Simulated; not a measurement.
# CO on a TiAl(101) slab cut from the P4/mmm phase: a probe moved over the surface at fixed height, part 4 of 4

A grid of calculations on CO on a TiAl(101) slab cut from the P4/mmm phase (12 atoms of substrate and one adsorbate in a 2 × 1 cell), to see where the energy is lowest and how it rises around there.

DFT PBE+D3(BJ), scalar-relativistic, plane waves, PAW.

## 11. The run at (1/4, 3/4) of the map's two axes

The input, input.yaml:

```yaml
crystal:
  lattice:
    - [5.5640821095, 0.0, 0.0]
    - [0.0, 4.8847198225, 0.0]
    - [0.0, 0.0, 23.7242850386]
  atoms:
    - { symbol: Ti, position: [0.0, 0.3243752816, 0.1686036057] }
    - { symbol: Ti, position: [0.5, 0.3243752816, 0.1686036057] }
    - { symbol: Al, position: [0.25, 0.8243752816, 0.1686036057] }
    - { symbol: Al, position: [0.75, 0.8243752816, 0.1686036057] }
    - { symbol: Ti, position: [0.0, 0.6397042922, 0.2654835152] }
    - { symbol: Ti, position: [0.5, 0.6397042922, 0.2654835152] }
    - { symbol: Al, position: [0.25, 0.1422936993, 0.2644467] }
    - { symbol: Al, position: [0.75, 0.1422936993, 0.2644467] }
    - { symbol: Ti, position: [0.0, 0.9635566543, 0.3586694966] }
    - { symbol: Ti, position: [0.5, 0.9635566543, 0.3586694966] }
    - { symbol: Al, position: [0.25, 0.4605914795, 0.3656289336] }
    - { symbol: Al, position: [0.75, 0.4605914795, 0.3656289336] }
    - { symbol: O, position: [0.375, 1.2105914795, 0.5173721787] }
    - { symbol: C, position: [0.375, 1.2105914795, 0.5658457153] }
basis:
  ecutwfc: 420
kpoints:
  mp_grid: { grid: [5, 6, 1] }
hamiltonian:
  xc: pbe
  pseudopotentials: { kind: paw, paw: { folder: soft_1 } }
  dispersion: d3bj
scf:
  occupations: { method: gaussian, width: 0.1 }
output:
  forces: true
  eigenvalues: true
efield:
  axis: 3
  dipole_correction: true
  ramp_width: 0.04
```

Launch:

```
dft run input.yaml --threads 4 --pin off --max-ram 12288MiB --backend cpu --events-out ev --progress --plain --runs-dir out
```

What it wrote:

```text
Warning: RAYON_NUM_THREADS=4 ignored (pool sized by the plan → 4); use --threads N
Engine: dft, aarch64-unknown-linux-gnu
Pseudopotentials: kind: paw
Pseudopotential: Ti, paw, valence charge 12, recommended cutoff 420 eV (normal), <dir>
Pseudopotential: Al, paw, valence charge 3, recommended cutoff 420 eV (normal), <dir>
Pseudopotential: O, paw, valence charge 6, recommended cutoff 420 eV (normal), <dir>
Pseudopotential: C, paw, valence charge 4, recommended cutoff 420 eV (normal), <dir>
Functional definition: PBE
  parameter kappa = 0.804
  parameter beta = 0.06672455060314922
  exchange = pbe_x(kappa = kappa, mu = beta*pi^2/3)
  correlation = pbe_c(beta = beta)
Crystal: 14 atoms, lattice volume = 644.802 Å³
Basis set: ecut = 420 eV, 12625 PW (Γ), exchange–correlation on 80×72×320 points (8 copies of the dense FFT grid, shifted against one another)
Bands: 64, of which v1, the nominal top of the filled ones, is band 50 counted from 1 (49 counted from 0)
Symmetry: 1 space group operations
Space group: P1 (ITA 1), of the structure as read, at distance tolerance 8.6e-5 Å
k-points: 16 of 30 (time reversal used)
Non-local potential: Ti, projectors of the file, l = 0: 3, l = 1: 2, l = 2: 3, l = 3: 1
Non-local potential: Al, projectors of the file, l = 0: 2, l = 1: 2, l = 2: 1
Non-local potential: O, projectors of the file, l = 0: 2, l = 1: 2, l = 2: 1
Non-local potential: C, projectors of the file, l = 0: 2, l = 1: 2, l = 2: 1
PAW form: soft (Blöchl's): semilocal exchange-correlation on the pseudo side does not see the compensation charge
PAW one-centre angular grid: Ti, 590 points (default); XC on 64 Gauss nodes
PAW one-centre angular grid: Al, 110 points (default); XC on 64 Gauss nodes
PAW one-centre angular grid: O, 110 points (default); XC on 64 Gauss nodes
PAW one-centre angular grid: C, 110 points (default); XC on 64 Gauss nodes
Initial wavefunctions: pseudopotential atomic-orbital guess
Functional: x = pbe(κ = 0.804, μ = 0.2195149727645171), c = pbe(β = 0.06672455060314922)
SCF iter   1: F=—  HF=-19049.875625 eV  |F-HF|=—  |Δ(HF+E_count)|=         —  Δρ=4.25e-2  dr2=5.67e1  ethr=3.10e-3  p=0.000 e·Å  D=7.80e-7 V/Å  ΔV_dip=-0.00 eV  dr2_dipole=5.42e-2  V_vac-E_F(+/−)=7.80/7.80 eV  ⟨swp⟩=7.9  Hψ=5197  notcnv=0
efield: sawtooth ramp at fractional position 0.8472 (placed from the atoms, in the widest stretch of the axis that holds none; the zero of the levels goes with the place), width 0.0400; the density the first Hamiltonian is built on has a dipole p = 0.000 e·Å; the dipole correction subtracts the counter field D = 7.80e-7 V/Å, which shifts the + side's vacuum level by -0.00 eV against the − side's; the planar-averaged density in the ramp window peaks in size at 1.0e-6 e/Å³
preconditioner: auto → LDOS  [metal: Δε(μ)=0.021 eV  Ē_g=4.469 eV  σ=0.100 eV  W_gap=0.12  n_scr=90 (ndim 8)  ℏωp=10.3 eV  f_vac=0.535  D(μ)=8.68/eV (n_scr^D=42)  β→1.0]
SCF iter   2: F=—  HF=-19048.047068 eV  |F-HF|=—  |Δ(HF+E_count)|=    1.83e0  Δρ=5.76e-2  dr2=6.44e1  ethr=3.10e-3  p=0.139 e·Å  D=3.89e-2 V/Å  ΔV_dip=-0.92 eV  dr2_dipole=4.01e-2  V_vac-E_F(+/−)=2.02/2.95 eV  ⟨swp⟩=6.8  Hψ=2995  notcnv=0  defer=74
SCF iter   3: F=—  HF=-19043.013575 eV  |F-HF|=—  |Δ(HF+E_count)|=    5.03e0  Δρ=1.68e-2  dr2=2.12e0  ethr=3.10e-3  p=-0.100 e·Å  D=-2.81e-2 V/Å  ΔV_dip=0.67 eV  dr2_dipole=4.50e-5  V_vac-E_F(+/−)=5.50/4.83 eV  ⟨swp⟩=4.1  Hψ=2661  notcnv=0  defer=82
SCF iter   4: F=—  HF=-19042.737369 eV  |F-HF|=—  |Δ(HF+E_count)|=   2.76e-1  Δρ=5.71e-3  dr2=4.65e-1  ethr=2.12e-3  p=-0.014 e·Å  D=-4.01e-3 V/Å  ΔV_dip=0.10 eV  dr2_dipole=1.77e-2  V_vac-E_F(+/−)=4.84/4.74 eV  ⟨swp⟩=3.4  Hψ=1931  notcnv=0  defer=78
SCF iter   5: F=—  HF=-19042.713250 eV  |F-HF|=—  |Δ(HF+E_count)|=   2.41e-2  Δρ=3.23e-3  dr2=1.63e-1  ethr=4.65e-4  p=-0.040 e·Å  D=-1.12e-2 V/Å  ΔV_dip=0.27 eV  dr2_dipole=6.87e-4  V_vac-E_F(+/−)=4.52/4.25 eV  ⟨swp⟩=2.0  Hψ=1634  notcnv=0  defer=80
SCF iter   6: F=—  HF=-19042.714790 eV  |F-HF|=—  |Δ(HF+E_count)|=   1.54e-3  Δρ=1.44e-3  dr2=3.10e-2  ethr=1.63e-4  p=-0.035 e·Å  D=-9.89e-3 V/Å  ΔV_dip=0.23 eV  dr2_dipole=1.94e-4  V_vac-E_F(+/−)=4.45/4.22 eV  ⟨swp⟩=2.0  Hψ=1081  notcnv=0  defer=80
SCF iter   7: F=—  HF=-19042.718416 eV  |F-HF|=—  |Δ(HF+E_count)|=   3.63e-3  Δρ=4.99e-4  dr2=2.89e-3  ethr=3.10e-5  p=-0.038 e·Å  D=-1.06e-2 V/Å  ΔV_dip=0.25 eV  dr2_dipole=2.19e-4  V_vac-E_F(+/−)=4.44/4.19 eV  ⟨swp⟩=2.0  Hψ=1291  notcnv=0  defer=80
SCF iter   8: F=—  HF=-19042.719397 eV  |F-HF|=—  |Δ(HF+E_count)|=   9.80e-4  Δρ=1.61e-4  dr2=2.47e-4  ethr=2.89e-6  p=-0.038 e·Å  D=-1.06e-2 V/Å  ΔV_dip=0.25 eV  dr2_dipole=4.96e-7  V_vac-E_F(+/−)=4.43/4.18 eV  ⟨swp⟩=2.1  Hψ=1406  notcnv=0  defer=80
SCF iter   9: F=—  HF=-19042.719488 eV  |F-HF|=—  |Δ(HF+E_count)|=   9.15e-5  Δρ=4.61e-5  dr2=8.38e-6  ethr=2.47e-7  p=-0.038 e·Å  D=-1.05e-2 V/Å  ΔV_dip=0.25 eV  dr2_dipole=5.68e-8  V_vac-E_F(+/−)=4.43/4.18 eV  ⟨swp⟩=2.0  Hψ=1355  notcnv=0  defer=80
SCF iter  10: F=—  HF=-19042.719192 eV  |F-HF|=—  |Δ(HF+E_count)|=   2.96e-4  Δρ=1.59e-5  dr2=1.71e-6  ethr=8.38e-9  p=-0.037 e·Å  D=-1.04e-2 V/Å  ΔV_dip=0.25 eV  dr2_dipole=8.64e-9  V_vac-E_F(+/−)=4.43/4.18 eV  ⟨swp⟩=3.1  Hψ=1807  notcnv=0  defer=80
SCF iter  11: F=—  HF=-19042.719195 eV  |F-HF|=—  |Δ(HF+E_count)|=   2.66e-6  Δρ=5.81e-6  dr2=1.72e-7  ethr=1.71e-9  p=-0.037 e·Å  D=-1.04e-2 V/Å  ΔV_dip=0.25 eV  dr2_dipole=1.22e-8  V_vac-E_F(+/−)=4.43/4.18 eV  ⟨swp⟩=2.7  Hψ=1786  notcnv=0  defer=80
SCF iter  12: F=-19042.719196 eV  HF=-19042.719195 eV  |F-HF|=7.49e-8  |Δ(HF+E_count)|=   5.06e-7  Δρ=2.84e-6  dr2=5.39e-8  ethr=1.00e-10  p=-0.037 e·Å  D=-1.04e-2 V/Å  ΔV_dip=0.25 eV  dr2_dipole=1.77e-9  V_vac-E_F(+/−)=4.43/4.18 eV  ⟨swp⟩=30.6  Hψ=6444  notcnv=0
the search or the solves at the SCF's close seem to have found levels that the self-consistency loop had missed (the run counts 1). By its estimate they hold under 1e-12 electrons; where the run keeps them, the occupations were computed again with them
SCF 1 converged in 12 iterations: F = -19042.719196 eV  dr2 = 5.39e-8
SCF converged after 12 iterations
Free energy (F): -19042.719196 eV
Harris-Foulkes:  -19042.719195 eV  (|F-HF|=7.49e-8)
Internal energy: -19042.648198 eV  (E = F + TS)
E sigma→0 (E₀):  -19042.683697 eV
Entropy (-TS):   -0.070998 eV (-5.071 meV/atom)
Fermi energy:    0.720140 eV
Dipole field:    D = -0.010432 V/Å  (p = -0.037174 e·Å, saw-weighted, corrected)
Work function:   Φ+ = 4.4268 eV   Φ− = 4.1793 eV
Levels:          The Fermi level and band energies are counted from a zero that moves with the ramp; work functions are not
--- Per-component energies (eV) ---
  E_band       = -2008.951921
  E_kinetic    = 2065.031303
  E_local      = -60974.450437  (includes V_loc(G=0)·N_el)
  E_nonlocal   = 509.857905
  E_hartree    = 29347.737808
  E_xc         = -1033.547483
  E_vxc        = -1185.577382  (∫ρ·V_xc dr)
  E_paw        = -9334.600581  (= ΣΔE_a)
  E_vpaw       = -1117.434843  (= ΣTr[D̂ρ^β])
  E_aug_tail   = 0.000294  (compensation charges beyond the density's cutoff)
  E_efield     = 0.000194  (sawtooth field / dipole correction)
  E_vefield    = -1.864892  (∫n·V_field dr)
  E_ewald      = 20381.430901
  E_disp       = -4.108101  (pairwise vdW)
  E_smearing   = -0.070998  (= −TS)
  E_closure    = 0.000000  (closes the sum)
  Σ components = -19042.719196   (vs F -19042.719196, Δ=0.00e0)
--- Forces (eV/Å), atoms counted from 1 ---
  atom   1  Ti    -0.00026455    -0.01601617     0.30797719
  atom   2  Ti     0.00043424    -0.01496937     0.31139305
  atom   3  Al     0.00001813     0.01260477    -0.30531548
  atom   4  Al     0.00004653     0.01230051    -0.30612525
  atom   5  Ti    -0.00025916    -0.00474379     0.00150404
  atom   6  Ti    -0.00149149    -0.00882622    -0.00309141
  atom   7  Al    -0.00008216     0.00095454     0.00377717
  atom   8  Al     0.00017230    -0.00038572     0.00289138
  atom   9  Ti    -0.00526122     0.00369767    -0.00752149
  atom  10  Ti     0.00195012     0.01153945     0.01539330
  atom  11  Al    -0.00663695     0.01543313    -0.02291974
  atom  12  Al     0.00390517     0.00716351     0.00773961
  atom  13  O      0.01054177    -0.02502498     1.52314546
  atom  14  C     -0.00307155     0.00627947    -1.52872197
  max |Σ_I F_I| component: 1.26e-4 eV/Å
--- Band table (eV; the first three rows and the last of 16) ---
  k-point 0: bands = ["-56.1049", "-56.0383", "-56.0215", "-55.9546", "-55.6838", "-55.6159", "-32.5602", "-32.4974", "-32.4800", "-32.4667", "-32.4263", "-32.4027", "-32.4006", "-32.3356", "-32.3128", "-32.2486", "-32.1600", "-32.1016", "-32.0355", "-31.9581", "-31.9027", "-31.8523", "-31.7967", "-31.6304", "-24.1814", "-9.3108", "-7.8654", "-6.8091", "-6.7942", "-6.3216", "-4.7142", "-4.2449", "-3.5402", "-3.3215", "-2.6220", "-1.9882", "-1.6229", "-1.5335", "-1.5238", "-1.4776", "-1.2226", "-1.0324", "-0.9396", "-0.8870", "-0.3972", "-0.1572", "0.0566", "0.1770", "0.3432", "0.4678", "0.6580", "0.7698", "0.8796", "1.6289", "1.7892", "1.9681", "2.2438", "2.3053", "2.3975", "2.6747", "2.6764", "2.7039", "2.7819", "2.8087"]
  k-point 1: bands = ["-56.1049", "-56.0383", "-56.0215", "-55.9546", "-55.6838", "-55.6159", "-32.5604", "-32.4975", "-32.4799", "-32.4669", "-32.4261", "-32.4028", "-32.4014", "-32.3359", "-32.3134", "-32.2489", "-32.1600", "-32.1015", "-32.0352", "-31.9581", "-31.9027", "-31.8522", "-31.7966", "-31.6304", "-24.1812", "-9.3094", "-7.6964", "-6.8082", "-6.8063", "-6.1923", "-4.6746", "-4.2322", "-3.6194", "-3.1441", "-2.6646", "-2.6018", "-1.9409", "-1.8504", "-1.8287", "-1.3234", "-0.9714", "-0.8930", "-0.6963", "-0.5971", "-0.1789", "-0.0642", "0.0059", "0.1946", "0.3519", "0.3946", "0.6803", "0.8007", "1.0293", "1.4645", "1.6763", "1.8699", "2.0941", "2.2541", "2.2798", "2.6207", "2.6663", "2.6983", "2.7123", "2.8554"]
  k-point 2: bands = ["-56.1049", "-56.0383", "-56.0215", "-55.9546", "-55.6838", "-55.6159", "-32.5610", "-32.4978", "-32.4796", "-32.4671", "-32.4258", "-32.4031", "-32.4029", "-32.3367", "-32.3145", "-32.2494", "-32.1600", "-32.1012", "-32.0348", "-31.9581", "-31.9027", "-31.8521", "-31.7964", "-31.6305", "-24.1808", "-9.3065", "-7.2353", "-6.8312", "-6.8053", "-5.9711", "-4.7234", "-4.2078", "-3.7618", "-3.3382", "-2.7242", "-2.6683", "-2.6275", "-2.2127", "-1.6088", "-1.4138", "-0.8834", "-0.8704", "-0.7033", "-0.2329", "-0.1226", "0.0472", "0.1754", "0.4048", "0.4503", "0.5970", "0.7841", "1.0207", "1.2208", "1.3085", "1.3331", "1.6732", "1.7627", "1.7720", "1.8935", "2.3518", "2.5376", "2.6057", "2.6461", "2.7308"]
  k-point 15: bands = ["-56.0820", "-56.0615", "-55.9985", "-55.9779", "-55.6605", "-55.6395", "-32.5388", "-32.5194", "-32.4448", "-32.4250", "-32.3789", "-32.3587", "-32.3031", "-32.2913", "-32.2714", "-32.2488", "-32.1420", "-32.0872", "-32.0787", "-32.0582", "-31.9807", "-31.8331", "-31.8172", "-31.8158", "-24.1811", "-9.3080", "-6.9346", "-6.8207", "-6.8054", "-6.0231", "-5.4860", "-4.6516", "-4.2207", "-4.0232", "-3.2768", "-1.9814", "-1.5110", "-1.4107", "-1.0999", "-0.7475", "-0.6780", "-0.5270", "-0.3596", "-0.2375", "0.0091", "0.1897", "0.2223", "0.4690", "0.5657", "0.7782", "0.8222", "0.9125", "1.0770", "1.2888", "1.5090", "1.5452", "1.7676", "1.8799", "2.2843", "2.3319", "2.3538", "2.4563", "2.4928", "2.5577"]
```

It took 26 s on 4 threads of Arm Neoverse V2, shared host; peak memory 1.5 GiB.

Read from this run: work function 4.43 eV (top face), 4.18 eV (bottom face); dipole along +c -0.037 e·Å per cell.

## 12. The map

12 points were computed, 4 more follow by symmetry. Energies in meV, from the lowest computed point:

```tsv
position of O13 along the second surface vector, from above Al11 ↓, position of O13 along the first surface vector, from above Al11 →	0/4	1/4	2/4	3/4
3/4	26.7	23.3	20.0	23.3
2/4	9.4	4.7	0.0	4.7
1/4	23.0	19.7	16.4	19.7
0/4	35.1	33.4	31.7	33.4
```

## 13. Results

The summary covers parts 1 to 4.

| quantity | value |
| --- | --- |
| lowest point | the top site over a surface Ti atom, (2/4, 2/4) of the map's two axes |
| highest computed point | (0/4, 0/4) of the map's two axes, 35.1 meV above the lowest |
| time for all points | 4.2 min on 4 threads, shared host |
| step 8, run with symmetry.detect false, preconditioner local_kerker (against step 7) | 0.0 meV/atom |

**Reading.** The lowest computed point is at the top site over a surface Ti atom, (2/4, 2/4) of the map's two axes. The highest computed point, the top site over a surface Al atom, (0/4, 0/4) of the map's two axes, lies 35.1 meV above the lowest. The runs have no spin polarisation; a magnetic state may lie lower. The final runs have no spin polarisation, so no magnetic state was tried and one may lie lower.
